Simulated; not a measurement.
# C₂H₆FGaS: single points with varied inputs, part 2 of 2

Gaussian basis; the settings change from run to run.

### 9 B97M-V/x2c-TZVPPall

This run has multiplicity 3, the search for lower states set to full.

in.yaml

```yaml
crystal:
  periodic: [false, false, false]
  atoms:
    - {symbol: C, position_ang: [-1.822421, 0.551805, 0.690965]}
    - {symbol: S, position_ang: [-1.207338, 1.418883, -0.788340]}
    - {symbol: Ga, position_ang: [0.726035, 0.437130, -1.057799]}
    - {symbol: C, position_ang: [1.552976, -0.971899, 0.007576]}
    - {symbol: F, position_ang: [1.601006, 1.061869, -2.451257]}
    - {symbol: H, position_ang: [-1.968994, -0.510581, 0.501615]}
    - {symbol: H, position_ang: [-1.158430, 0.687803, 1.543384]}
    - {symbol: H, position_ang: [-2.787604, 0.997206, 0.930372]}
    - {symbol: H, position_ang: [1.692868, -0.635975, 1.036713]}
    - {symbol: H, position_ang: [2.521420, -1.235214, -0.417286]}
    - {symbol: H, position_ang: [0.915881, -1.858027, 0.024759]}
basis:
  gaussian: {orbitals: x2c-TZVPPall}
magnetization: {spin_polarized: true, initial_magnetization: 2}
hamiltonian: {xc: {name: B97M-V}}
scf: {lower_state_search: full}
```

Run with:

```bash
dft run in.yaml --threads 4 --pin off --events-out ev --progress --plain --max-ram 10444MiB
```

The log of the run:

```text
Functional definition: B97M-V
  name "B97M-V"
  cite "Mardirossian & Head-Gordon, J. Chem. Phys. 142, 074111 (2015) doi:10.1063/1.4907719"
  cite "Becke, J. Chem. Phys. 107, 8554 (1997) doi:10.1063/1.475007"
  cite "Vydrov & Van Voorhis, J. Chem. Phys. 133, 244103 (2010) doi:10.1063/1.3521275"
  # Of w^i u^j: cxij and so on, Table III.
  parameter cx00 = 1.000
  parameter cx01 = 1.308
  parameter cx02 = 1.901
  parameter cx10 = 0.416
  parameter cx11 = 3.070
  parameter css00 = 1.000
  parameter css02 = -1.855
  parameter css10 = -5.668
  parameter css32 = -20.497
  parameter css42 = -20.364
  parameter cos00 = 1.000
  parameter cos01 = 1.573
  parameter cos03 = -6.298
  parameter cos10 = 2.535
  parameter cos32 = -6.427
  parameter b = 6.0
  parameter c = 0.01
  gx(w, u) = cx00 + cx01*u + cx02*u^2 + (cx10 + cx11*u)*w
  gss(w, u) = css00 + css02*u^2 + css10*w + (css32*w^3 + css42*w^4)*u^2
  gos(w, u) = cos00 + cos01*u + cos03*u^3 + cos10*w + cos32*w^3*u^2
  exchange = spin_sum(e_x_unif_s*gx(b97_w, b97_u_x))
  correlation = spin_sum(e_c_pw_mod_same_spin*gss(b97_w, b97_u_same))
      + integral(e_c_pw_mod_opposite_spin*gos(b97_w_opposite, b97_u_opposite)) + vv10(b, c)
1524 factors; their error is unknown
mean field evaluation 1: about -68619.7888 eV, gradient 6.1e1 eV
mean field evaluation 2: about -68562.3035 eV, gradient 1.3e2 eV
mean field evaluation 4: about -68634.6065 eV, gradient 1.5e1 eV
mean field evaluation 8: about -68635.8342 eV, gradient 3.8e0 eV
mean field evaluation 16: about -68635.9572 eV, gradient 1.6e-1 eV
mean field evaluation 32: about -68635.4822 eV, gradient 6.2e0 eV
mean field evaluation 64: about -68635.8984 eV, gradient 8.1e-1 eV
mean field evaluation 96: about -68635.4678 eV, gradient 2.6e0 eV
mean field evaluation 128: about -68611.2589 eV, gradient 5.3e1 eV
mean field evaluation 160: about -68635.8878 eV, gradient 1.4e0 eV
mean field evaluation 192: about -68623.0060 eV, gradient 3.9e1 eV
mean field evaluation 224: about -68635.9265 eV, gradient 3.6e-1 eV
mean field evaluation 256: about -68635.9272 eV, gradient 1.8e-3 eV
mean field -68635.92722027 eV, -2522.3238022426 hartree, gradient 2.1e-6 eV, S^2 2.006846; 17 other end points of the search recorded, 0 dependent functions left out
reference -68635.92728941 eV, -2522.3238047833 hartree; 38, 36 occupied and 229, 231 virtual orbitals, 1524 factors
Total energy: -68635.92728941 eV, -2522.3238047833 hartree
Relativity: scalar
```

Wall time 43 s (4 threads of AMD EPYC 9R45, shared host); peak memory 1.3 GiB.

⟨S²⟩ 2.007.

### 10 CAM-B3LYP/def2-mTZVP

Options: D3(BJ) with three-body dispersion.

Edit in.yaml of step 9 so:

```diff
@@ -15,5 +15,4 @@
 basis:
-  gaussian: {orbitals: x2c-TZVPPall}
-magnetization: {spin_polarized: true, initial_magnetization: 2}
-hamiltonian: {xc: {name: B97M-V}}
-scf: {lower_state_search: full}
+  gaussian: {orbitals: def2-mTZVP}
+hamiltonian: {xc: {name: CAM-B3LYP}, dispersion: d3bjatm}
+output: {forces: true}
```

Same command.

The log of the run:

```text
Functional definition: CAM-B3LYP
  name "CAM-B3LYP"
  cite "Yanai, Tew & Handy, Chem. Phys. Lett. 393, 51 (2004) doi:10.1016/j.cplett.2004.06.011"
  cite "Iikura, Tsuneda, Yanai & Hirao, J. Chem. Phys. 115, 3540 (2001) doi:10.1063/1.1383587"
  cite "Becke, Phys. Rev. A 38, 3098 (1988) doi:10.1103/PhysRevA.38.3098"
  cite "Lee, Yang & Parr, Phys. Rev. B 37, 785 (1988) doi:10.1103/PhysRevB.37.785"
  cite "Vosko, Wilk & Nusair, Can. J. Phys. 58, 1200 (1980) doi:10.1139/p80-159"
  parameter alpha = 0.19
  parameter beta = 0.46
  parameter omega = 0.33/bohr
  parameter ac = 0.81
  # Exact exchange under (alpha + beta erf(omega r))/r, Becke's under what is left of 1/r.
  exchange = (1 - alpha - beta)*b88_x + beta*b88_x_sr(omega) + alpha*exact_x + beta*exact_x_lr(omega)
  correlation = (1 - ac)*vwn5_c + ac*lyp_c
1235 factors; integrals over basis functions are off by at most 1.1e-3 eV
366 factors; integrals over basis functions are off by at most 8.8e-6 eV
mean field evaluation 1: about -68099.3828 eV, gradient 6.9e1 eV
mean field evaluation 2: about -68096.5398 eV, gradient 8.6e1 eV
mean field evaluation 4: about -68107.9032 eV, gradient 2.8e0 eV
mean field evaluation 8: about -68107.9999 eV, gradient 2.3e-1 eV
mean field evaluation 16: about -68108.0000 eV, gradient 1.8e-4 eV
mean field -68107.99999289 eV, -2502.9228344783 hartree, gradient 6.2e-5 eV, S^2 0.000000; 0 other end points of the search recorded, 0 dependent functions left out
the calculation of the forces begins
reference -68108.00013288 eV, -2502.9228396229 hartree; 37, 37 occupied and 96, 96 virtual orbitals, 1235 factors
Total energy: -68108.19780927 eV, -2502.9301040961 hartree
Atom 0 at    -1.822421     0.551805     0.690965 Å, force    -0.137587    -0.129092     0.254851 eV/Å
Atom 1 at    -1.207338     1.418883    -0.788340 Å, force     0.093325     0.181294    -0.282364 eV/Å
Atom 2 at     0.726035     0.437130    -1.057799 Å, force    -0.003512    -0.020603     0.026438 eV/Å
Atom 3 at     1.552976    -0.971899     0.007576 Å, force    -0.008188     0.007513    -0.002830 eV/Å
Atom 4 at     1.601006     1.061869    -2.451257 Å, force     0.046286     0.026795    -0.066325 eV/Å
Atom 5 at    -1.968994    -0.510581     0.501615 Å, force    -0.006065     0.084920     0.068664 eV/Å
Atom 6 at    -1.158430     0.687803     1.543384 Å, force    -0.091889    -0.041598    -0.041163 eV/Å
Atom 7 at    -2.787604     0.997206     0.930372 Å, force     0.086895    -0.080743     0.024248 eV/Å
Atom 8 at     1.692868    -0.635975     1.036713 Å, force     0.011738    -0.059512    -0.064828 eV/Å
Atom 9 at     2.521420    -1.235214    -0.417286 Å, force    -0.067123    -0.010641     0.064201 eV/Å
Atom 10 at     0.915881    -1.858027     0.024759 Å, force     0.076119     0.041668     0.019108 eV/Å
Dipole moment:    -0.152543    -0.493868     0.699302 e Å
```

Run time: 1.1 s. Hardware: 4 threads of AMD EPYC 9R45, shared host; peak memory 0.39 GiB.

Largest force 0.348 eV/Å, dipole 4.18 D.

### 11 The runs in one table

```csv
level,charge,multiplicity,geometry,functions,energy (eV),time
CCSD/aug-cc-pVDZ,0,1,relaxed,186,-68038.026,23 s
CAM-B3LYP/x2c-TZVPPall,0,1,relaxed,267,-68659.664,2.1 s
CAM-B3LYP/cc-pVTZ-DK,-1,2,relaxed,251,-68658.529,11 s
r2SCAN50/ANO-RCC-VTZP,0,1,scaled,251,-68640.036,31 s
SPW92/cc-pVDZ,0,1,"shaken, point charge",117,-67938.671,0.4 s
B2GP-PLYP/aug-pcseg-2,0,1,shaken,385,-68084.229,7.5 s
HF/def2-TZVP,0,1,relaxed,214,-68457.665,0.6 s
B97M-V/x2c-TZVPPall,0,3,relaxed,267,-68635.927,43 s
CAM-B3LYP/def2-mTZVP,0,1,relaxed,133,-68108.198,1.1 s
```

### 12 What came out

This closing draws on all 2 parts.

```
                                         quantity                      value
                                             runs                          9
                                         quickest       SPW92/cc-pVDZ, 0.4 s
                                          slowest  B97M-V/x2c-TZVPPall, 43 s
spread of total energies, same state and geometry                   621.6 eV
                  dipole, same state and geometry             4.04 to 4.18 D
```

Run time spans a factor of 108, from SPW92/cc-pVDZ to B97M-V/x2c-TZVPPall. The jobs differ in tasks and options as well as level. The totals spread over 622 eV; they can't be compared across methods or bases. Some of these runs are scalar-relativistic and others not, which shifts the totals of all-electron atoms past neon by eV; core potentials, where a basis has them, take the core out of the total altogether. At the PBE0-D4/def2-TZVP geometry and in the same state, runs without warnings or point charges leave forces up to 0.40 eV/Å (CAM-B3LYP/x2c-TZVPPall), against 5.0 eV/Å where the atoms were moved.
